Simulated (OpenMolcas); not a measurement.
# Mn⁴⁺ among point charges: CASSCF and CASPT2 levels and susceptibility

Aim: the splitting of the states of Mn⁴⁺ in the field of 6 point charges, its lowest levels with spin-orbit coupling and its magnetic susceptibility.

The numbers are computed with OpenMolcas 26.06 (state-averaged CASSCF and CASPT2, spin-orbit coupling by RASSI with atomic mean-field integrals), except any that are marked as measured or tabulated.

## 1. Starting point

```
Species                           : Mn⁴⁺ (manganese, Z = 25, 21 electrons)
Basis                             : ANO-RCC-VDZP [5s4p2d1f], 34 functions
Scalar Hamiltonian                : DKH2, point nucleus
Inactive shells                   : 1s 2s 2p 3s 3p
Active space                      : 3 electrons in 5 orbitals (3d)
Some configurations of this space : 3d3
Orbitals                          : optimised for each spin and parity, averaged over all roots
```

Outer shells as boxes (Hund's rule):

3d3
```
3d [↑ ][↑ ][↑ ][  ][  ]
```

The ion sits among 6 point charges of -1.5 e arranged as a trigonal antiprism (D3d), 1.8 Å from the ion, with a polar angle of 49.3° against the regular 54.74°.

Each step is its own input file, run in one work folder so that later steps find the files of earlier ones. Labels, J, g values, rates, χT and fits are worked out afterwards by a script from the matrices that RASSI stores. The input lists half of the charges; inversion (Group=XYZ) makes the rest.

## 2. GATEWAY and SEWARD: basis and integrals

Input file a.inp:

```
&GATEWAY
Coord
1

Mn 0.0 0.0 0.0
Basis=ANO-RCC-VDZP
Group=XYZ
NoMove
AngMom=0.0 0.0 0.0
AMFI
XField
3 Angstrom 0
0.000000 1.363864 1.174681 -1.500000
1.181141 -0.681932 1.174681 -1.500000
1.181141 0.681932 -1.174681 -1.500000
&SEWARD
```

The log of the run:

```text
Basis set label: MN.ANO-RCC...5S4P2D1F.

      Electronic valence basis set:
      ------------------
      Associated Effective Charge  25.000000 au
      Associated Actual Charge     25.000000 au
      Nuclear Model: Point charge

      Shell  nPrim  nBasis  Cartesian Spherical Contaminant
         s      21       5        X
         p      15       4        X
         d      10       2                 X
         f       6       1                 X
                  Relativistic Douglas-Kroll-Hess integrals:
                    - DKH order of Hamiltonian: 2
                    - DKH order of Properties : 0
                  Atomic mean-field integrals
```

## 3. CASSCF: quartets of even parity, 10 roots

Input file a.inp:

```
&RASSCF
FileOrb=start.orb
Symmetry=1
Spin=4
nActEl=3 0 0
Inactive=3 6
Ras2=5 0
CIRoot=10 10 1
SDav=10
CIMx=300
Iter=120 100
PrWF=0.3
OrbListing=Nothing
MaxOrb=0
>>> COPY $Project.JobIph JOB001
```

start.orb holds the contracted functions of the basis, ordered by shell, or the orbitals of the step before.

The log of the run, cut to the lines that bear on the results:

```text
[...]
      Number of active orbitals                  5
[...]
      Spin quantum number                      1.5
[...]
      Active orbitals                            5   0
[...]
      Number of CSFs                            10
      Number of root(s) required                10
[...]
      Convergence after  9 iterations
[...]
      Natural orbitals and occupation numbers for root  1
      sym 1:   0.983235   0.016765   1.000000   0.016765   0.983235
      Natural orbitals and occupation numbers for root  2
      sym 1:   1.000000   0.231124   0.231124   0.768876   0.768876
      Natural orbitals and occupation numbers for root  3
      sym 1:   1.000000   0.768876   0.231124   0.231124   0.768876
::    RASSCF root number  1 Total energy:  -1164.15714316
::    RASSCF root number  2 Total energy:  -1164.14431985
::    RASSCF root number  3 Total energy:  -1164.14431985
[...]
::    RASSCF root number  7 Total energy:  -1164.12969465
::    RASSCF root number  8 Total energy:  -1164.05304568
::    RASSCF root number  9 Total energy:  -1164.05304567
::    RASSCF root number 10 Total energy:  -1164.03180181
```

## 4. CASSCF: doublets of even parity, 40 roots

Input file a.inp:

```
&RASSCF
FileOrb=start.orb
Symmetry=1
Spin=2
nActEl=3 0 0
Inactive=3 6
Ras2=5 0
CIRoot=40 40 1
SDav=40
CIMx=300
Iter=120 100
PrWF=0.3
OrbListing=Nothing
MaxOrb=0
>>> COPY $Project.JobIph JOB002
```

The log of the run, cut to the lines that bear on the results:

```text
[...]
      Number of active orbitals                  5
[...]
      Spin quantum number                      0.5
[...]
      Active orbitals                            5   0
[...]
      Number of CSFs                            40
      Number of root(s) required                40
[...]
      Convergence after  8 iterations
[...]
      Natural orbitals and occupation numbers for root  1
      sym 1:   0.953618   0.797504   0.186349   0.141630   0.920899
      Natural orbitals and occupation numbers for root  2
      sym 1:   0.918778   0.141295   0.798013   0.186695   0.955218
      Natural orbitals and occupation numbers for root  3
      sym 1:   0.838302   1.057166   0.201247   0.207854   0.695432
::    RASSCF root number  1 Total energy:  -1164.05779062
::    RASSCF root number  2 Total energy:  -1164.05779062
::    RASSCF root number  3 Total energy:  -1164.05221469
[...]
::    RASSCF root number 27 Total energy:  -1163.99259234
::    RASSCF root number 28 Total energy:  -1163.99259234
::    RASSCF root number 29 Total energy:  -1163.93110898
::    RASSCF root number 30 Total energy:  -1163.93098861
```

## 5. State interaction with spin-orbit coupling

Input file a.inp:

```
&RASSI
NrOfJobIphs=2 10 40
1 2 3 4 5 6 7 8 9 10
1 2 3 4 5 6 7 8 9 10 11 12 13 14 15 16 17 18 19 20 21 22 23 24 25 26 27
28 29 30 31 32 33 34 35 36 37 38 39 40
IphNames
JOB001
JOB002
EJob
SpinOrbit
DIPRint=1.0
SOCoupling=1000.0
Subsets=2
Property=9
'ANGMOM' 1 'ANGMOM' 2 'ANGMOM' 3 'MLTPL  1' 1 'MLTPL  1' 2 'MLTPL  1' 3
'AMFI' 1 'AMFI' 2 'AMFI' 3
SOProperty=3
'ANGMOM' 1 'ANGMOM' 2 'ANGMOM' 3
```

The log of the run:

```text
SPIN-FREE ENERGIES:
  (Shifted by EMIN (a.u.) =      -1164.1571431614)

 SF State       Relative EMIN(au)   Rel lowest level(eV)    D:o, cm**(-1)      L_eff

     1             0.0000000000        0.0000000000              0.0000         3.0
     2             0.0128233096        0.3489400311           2814.3912         3.0
     3             0.0128233125        0.3489401102           2814.3918         3.0
     4             0.0201853422        0.5492711434           4430.1705         3.0
     5             0.0262270605        0.7136746747           5756.1744         3.0
     6             0.0274485091        0.7469119843           6024.2514         3.0
     7             0.0274485091        0.7469119843           6024.2514         3.0
    11             0.0993525423        2.7035204032          21805.3626         4.1
    12             0.0993525423        2.7035204032          21805.3626         4.1
     8             0.1040974845        2.8326368591          22846.7570         1.0
     9             0.1040974880        2.8326369542          22846.7578         1.0
    13             0.1049284665        2.8552490292          23029.1365         4.1
    14             0.1049284683        2.8552490800          23029.1369         4.1
    15             0.1050276469        2.8579478674          23050.9041         4.0
    16             0.1068762149        2.9082499655          23456.6179         4.0
    17             0.1125907203        3.0637495775          24710.8068         3.8
    18             0.1137907462        3.0964039454          24974.1821         4.0
    19             0.1137907469        3.0964039664          24974.1822         4.0
    10             0.1253413535        3.4107119827          27509.2474         1.1
    20             0.1293077264        3.5186424879          28379.7656         3.0
    21             0.1294987857        3.5238414771          28421.6983         4.6
    22             0.1294987897        3.5238415853          28421.6991         4.6
    23             0.1324879703        3.6051813321          29077.7484         3.9
    24             0.1324879725        3.6051813938          29077.7489         3.9
    25             0.1369457414        3.7264834645          30056.1161         4.5
    26             0.1438516413        3.9144025740          31571.7859         4.5
    27             0.1438516418        3.9144025875          31571.7861         4.5
    28             0.1448438831        3.9414028473          31789.5578         4.2
    29             0.1468156108        3.9950562937          32222.3021         3.3
    30             0.1468156133        3.9950563610          32222.3026         3.3
    31             0.1489227275        4.0523938581          32684.7607         4.5
    32             0.1489227312        4.0523939600          32684.7615         4.5
    33             0.1531511571        4.1674552905          33612.7938         3.1
    34             0.1560793962        4.2471367348          34255.4679         4.8
    35             0.1581985442        4.3048016897          34720.5672         2.8
    36             0.1581985459        4.3048017352          34720.5675         2.8
    37             0.1645508233        4.4776560093          36114.7313         3.1
    38             0.1645508242        4.4776560336          36114.7315         3.1
    39             0.2260341784        6.1507033319          49608.7680         3.0
    40             0.2261545546        6.1539789366          49635.1875         3.0
Eigenvalues of complex Hamiltonian:
   -----------------------------------
  (Shifted by EMIN (a.u.) =      -1164.1571431614)

 SO State       Relative EMIN(au)   Rel lowest level(eV)    D:o, cm**(-1)     J-value

     1            -0.0006634930        0.0000000000              0.0000         2.7
     2            -0.0006634930        0.0000000000              0.0000         2.7
     3            -0.0004014912        0.0071294327             57.5028         2.7
     4            -0.0004014912        0.0071294327             57.5028         2.7
     5             0.0121024900        0.3473800958           2801.8094         3.0
     6             0.0121024900        0.3473800958           2801.8094         3.0
     7             0.0126162877        0.3613612425           2914.5750         3.4
     8             0.0126162877        0.3613612425           2914.5750         3.4
     9             0.0128614375        0.3680321075           2968.3791         3.2
    10             0.0128614375        0.3680321075           2968.3791         3.2
    11             0.0132248035        0.3779198025           3048.1288         2.9
    12             0.0132248035        0.3779198025           3048.1288         2.9
    13             0.0190622928        0.5367659783           4329.3096         1.6
    14             0.0190622928        0.5367659783           4329.3096         1.6
    15             0.0198041311        0.5569524270           4492.1243         1.9
    16             0.0198041311        0.5569524270           4492.1243         1.9
    17             0.0254907631        0.7116935670           5740.1957         1.9
    18             0.0254907631        0.7116935670           5740.1957         1.9
    19             0.0260531287        0.7269963132           5863.6207         2.9
    20             0.0260531287        0.7269963132           5863.6207         2.9
    21             0.0264859841        0.7387749084           5958.6215         2.3
    22             0.0264859841        0.7387749084           5958.6215         2.3
    23             0.0279293878        0.7780519234           6275.4120         3.2
    24             0.0279293878        0.7780519234           6275.4120         3.2
    25             0.0286428934        0.7974674021           6432.0084         3.3
    26             0.0286428934        0.7974674021           6432.0084         3.3
    27             0.0296072086        0.8237077550           6643.6511         3.2
    28             0.0296072086        0.8237077550           6643.6511         3.2
    29             0.0985113789        2.6986857462          21766.3685         2.2
    30             0.0985113789        2.6986857462          21766.3685         2.2
    31             0.0993291666        2.7209388843          21945.8521         2.3
    32             0.0993291666        2.7209388843          21945.8521         2.3
    33             0.1027019126        2.8127159779          22686.0843         1.3
    34             0.1027019126        2.8127159779          22686.0843         1.3
    35             0.1033126880        2.8293360229          22820.1340         1.8
    36             0.1033126880        2.8293360229          22820.1340         1.8
    37             0.1039593917        2.8469337269          22962.0691         2.1
    38             0.1039593917        2.8469337269          22962.0691         2.1
    39             0.1041241945        2.8514182391          22998.2391         2.6
    40             0.1041241945        2.8514182391          22998.2391         2.6
    41             0.1048988633        2.8724980507          23168.2592         3.1
Weights of the five most important spin-orbit-free states for each spin-orbit state.

 SO State  Total energy (au)           Spin-free states, spin, and weights
 -------------------------------------------------------------------------------------------------------
    1        -0.000663       1 1.5  0.9559    2 1.5  0.0213    3 1.5  0.0213    4 1.5  0.0005   17 0.5  0.0004
    2        -0.000663       1 1.5  0.9559    2 1.5  0.0213    3 1.5  0.0213    4 1.5  0.0005   17 0.5  0.0004
    3        -0.000401       1 1.5  0.9764    3 1.5  0.0089    2 1.5  0.0089    4 1.5  0.0051   18 0.5  0.0001
    4        -0.000401       1 1.5  0.9764    3 1.5  0.0089    2 1.5  0.0089    4 1.5  0.0051   18 0.5  0.0001
    5         0.012102       2 1.5  0.4942    3 1.5  0.4942    7 1.5  0.0033    6 1.5  0.0033    4 1.5  0.0025
    6         0.012102       2 1.5  0.4942    3 1.5  0.4942    7 1.5  0.0033    6 1.5  0.0033    4 1.5  0.0025
    7         0.012616       2 1.5  0.4679    3 1.5  0.4679    1 1.5  0.0385    7 1.5  0.0097    6 1.5  0.0097
    8         0.012616       2 1.5  0.4679    3 1.5  0.4679    1 1.5  0.0385    7 1.5  0.0097    6 1.5  0.0097
    9         0.012861       3 1.5  0.4781    2 1.5  0.4781    1 1.5  0.0179    6 1.5  0.0110    7 1.5  0.0110
   10         0.012861       3 1.5  0.4781    2 1.5  0.4781    1 1.5  0.0179    6 1.5  0.0110    7 1.5  0.0110
   11         0.013225       3 1.5  0.4916    2 1.5  0.4916    7 1.5  0.0066    6 1.5  0.0066    1 1.5  0.0025
   12         0.013225       3 1.5  0.4916    2 1.5  0.4916    7 1.5  0.0066    6 1.5  0.0066    1 1.5  0.0025
```

Time for these steps: 7 s (1 thread, shared host).

Spin-free states, with their symmetry labels:

```
state  degeneracy  E (cm-1)  free-ion L (%)
  4A2           1         0          F (99)
   4E           2      2814          F (99)
  4A1           1      4430         F (100)
  4A2           1      5756          F (99)
   4E           2      6024         F (100)
   2E           2     21805          G (82)
   4E           2     22847          P (99)
   2E           2     23029          G (82)
  2A2           1     23051          G (91)
  2A1           1     23457          G (98)
  2A1           1     24711          G (87)
   2E           2     24974          G (97)
  4A2           1     27509          P (98)
  2A2           1     28380          P (61)
   2E           2     28422          H (82)
   2E           2     29078          H (50)
  2A1           1     30056          H (73)
   2E           2     31572          H (77)
  2A2           1     31790          H (70)
   2E           2     32222          P (52)
   2E           2     32685          H (77)
  2A1           1     33613          D (69)
  2A2           1     34255          H (88)
   2E           2     34721          D (71)
```

With spin-orbit coupling:

| E (cm-1) | Degeneracy | Label | 2S+1 | g |
| --- | --- | --- | --- | --- |
| 0.0 | 2 | E1/2 | 4 | 1.86 3.02 3.02 |
| 57.5 | 2 | E3/2 | 4 | 0.00 0.00 5.54 |
| 2802 | 2 | E1/2 | 4 | 2.63 2.63 3.14 |
| 2915 | 2 | E1/2 | 4 | 0.41 3.23 3.23 |
| 2968 | 2 | E3/2 | 4 | 0.00 0.00 3.41 |
| 3048 | 2 | E1/2 | 4 | 0.27 0.27 6.85 |
| 4329 | 2 | E3/2 | 4 | 0.00 0.00 2.79 |
| 4492 | 2 | E1/2 | 4 | 0.59 3.47 3.47 |
| 5740 | 2 | E1/2 | 4 | 2.13 2.13 2.80 |
| 5864 | 2 | E1/2 | 4 | 0.42 0.42 2.41 |
| 5959 | 2 | E3/2 | 4 | 0.00 0.00 5.60 |
| 6275 | 2 | E3/2 | 4 | 0.00 0.00 2.84 |
| 6432 | 2 | E1/2 | 4 | 1.74 1.74 3.25 |
| 6644 | 2 | E1/2 | 4 | 2.76 2.76 7.71 |
| 21766 | 2 | E1/2 | 2 | 0.41 0.41 4.74 |
| 21946 | 2 | E3/2 | 2 | 0.00 0.00 8.36 |
| 22686 | 2 | E1/2 | 4 | 1.43 1.43 3.69 |
| 22820 | 2 | E1/2 | 4 | 0.50 0.91 0.91 |
| 22962 | 2 | E3/2 | 4 | 0.00 0.00 2.99 |
| 22998 | 2 | E1/2 | 2 | 0.10 0.10 3.66 |
| 23168 | 2 | E3/2 | 2 | 0.00 0.00 1.79 |
| 23187 | 2 | E1/2 | 4 | 0.09 0.09 7.69 |
| 23339 | 2 | E1/2 | 2 | 0.05 3.92 3.92 |
| 23796 | 2 | E1/2 | 2 | 2.57 4.07 4.07 |

The table of states holds 24 of 33 computed; the rest, higher up, is left out. Principal g values are given for doublets only; a zero marks a field direction without first-order Zeeman splitting.

Powder χT (cm³ K/mol): 0.70 at 2 K, 0.73 at 5 K, 0.79 at 10 K, 0.89 at 20 K, 1.10 at 50 K, 1.23 at 100 K, 1.29 at 150 K, 1.34 at 200 K, 1.38 at 250 K, 1.41 at 300 K.

Orbitals of the lowest block (energies include the constant potential of the surroundings):

```
shell     space  energy (hartree)  mean occupation  ⟨r²⟩ (bohr²)
   1s  inactive         -242.0426            2.000       0.00495
   2s  inactive          -29.1490            2.000        0.0909
   2p  inactive          -24.5031            6.000        0.0744
   3s  inactive           -3.3514            2.000         0.817
   3p  inactive           -1.9311            6.000         0.896
   3d      RAS2                              3.000          1.14
```

(Continued in part 2 of 2.)

Time and hardware: of two timed runs behind this, the shorter took 2.1 s of wall time and the longer 7 s, on one thread (processor not recorded).
